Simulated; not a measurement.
# TiAlN: the cost of one run

Computed with an electronic-structure code (DFT PBE, scalar-relativistic, plane waves, PAW, unless a step's input says otherwise).

3 further runs of the same task are left out: 3 set aside as unsound or not needed.

### Step 1. The system as given

It takes space group Fm-3m (No. 225, cubic). Conventional cell: a = 4.247 Å, b = 4.247 Å, c = 4.247 Å, α = 90.00°, β = 90.00°, γ = 90.00°. Ti (site symmetry m-3m) has 6 N at 2.12 Å as nearest neighbours. Around N (site symmetry m-3m) lie 6 Ti at 2.12 Å.

Coordinates:

```xyz
2
Lattice="0.0000 2.1234 2.1234 2.1234 0.0000 2.1234 2.1234 2.1234 0.0000" Properties=species:S:1:pos:R:3 pbc="T T T"
Ti    0.0000    0.0000    0.0000
N     2.1234    2.1234    2.1234
```

This cell was relaxed beforehand with the same method: volume 9.57 Å³/atom, gap on the mesh none (metal).

### Step 2. Building the stack

3 atoms of Al (111) lie on 6 atoms of TiN (111), with vacuum above and below. The planes that meet are Ti and Al. The film is shifted by (0.5, 0.5) of the plane's vectors.

The stack as built. Its planes from the bottom up:

| plane | atoms per cell | height over the lowest (Å) |
| --- | --- | --- |
| 1 | N | 0.00 |
| 2 | Ti | 1.23 |
| 3 | N | 2.45 |
| 4 | Ti | 3.68 |
| 5 | N | 4.90 |
| 6 | Ti | 6.13 |
| 7 | Al | 8.59 |
| 8 | Al | 10.83 |
| 9 | Al | 13.07 |

### Step 3. The interface relaxed

Input file input.yaml:

```yaml
crystal:
  lattice:
    - [3.0029763831, 0.0, 0.0]
    - [-1.5014881916, 2.6006538347, 0.0]
    - [0.0, 0.0, 28.0738203886]
  atoms:
    - { symbol: "N", position: [0.3333333333, 0.6666666667, 0.2671528098] }
    - { symbol: Ti, position: [0.6666666667, 0.3333333333, 0.3108219634] }
    - { symbol: "N", position: [0.0, 0.0, 0.3544911171] }
    - { symbol: Ti, position: [0.3333333333, 0.6666666667, 0.3981602707] }
    - { symbol: "N", position: [0.6666666667, 0.3333333333, 0.4418294243] }
    - { symbol: Ti, position: [0.0, 0.0, 0.4854985779] }
    - { symbol: Al, position: [0.5, 0.5, 0.5731246995] }
    - { symbol: Al, position: [0.1619222719, 0.8380777281, 0.6529859448] }
    - { symbol: Al, position: [0.8238445439, 0.1761554561, 0.7328471902] }
basis:
  ecutwfc: 420
kpoints:
  mp_grid: { grid: [12, 12, 1] }
hamiltonian:
  xc: pbe
scf:
  occupations: { method: gaussian, width: 0.1 }
output:
  forces: true
  eigenvalues: true
  populations: true
relax:
  adjacent_minimum: "off"
  f_tol: 0.03
  max_steps: 70
efield:
  axis: 3
  dipole_correction: true
  ramp_width: 0.04
```

Command:

```
$ dft run input.yaml --threads 4 --pin off --max-ram 10240MiB --backend cpu --events-out ev --progress --plain --runs-dir out
```

**Question.** How long does this run take on 4 threads of Arm Neoverse V2, shared host, and how much memory does it need?

About 87 s, with a peak of 0.72 GiB.
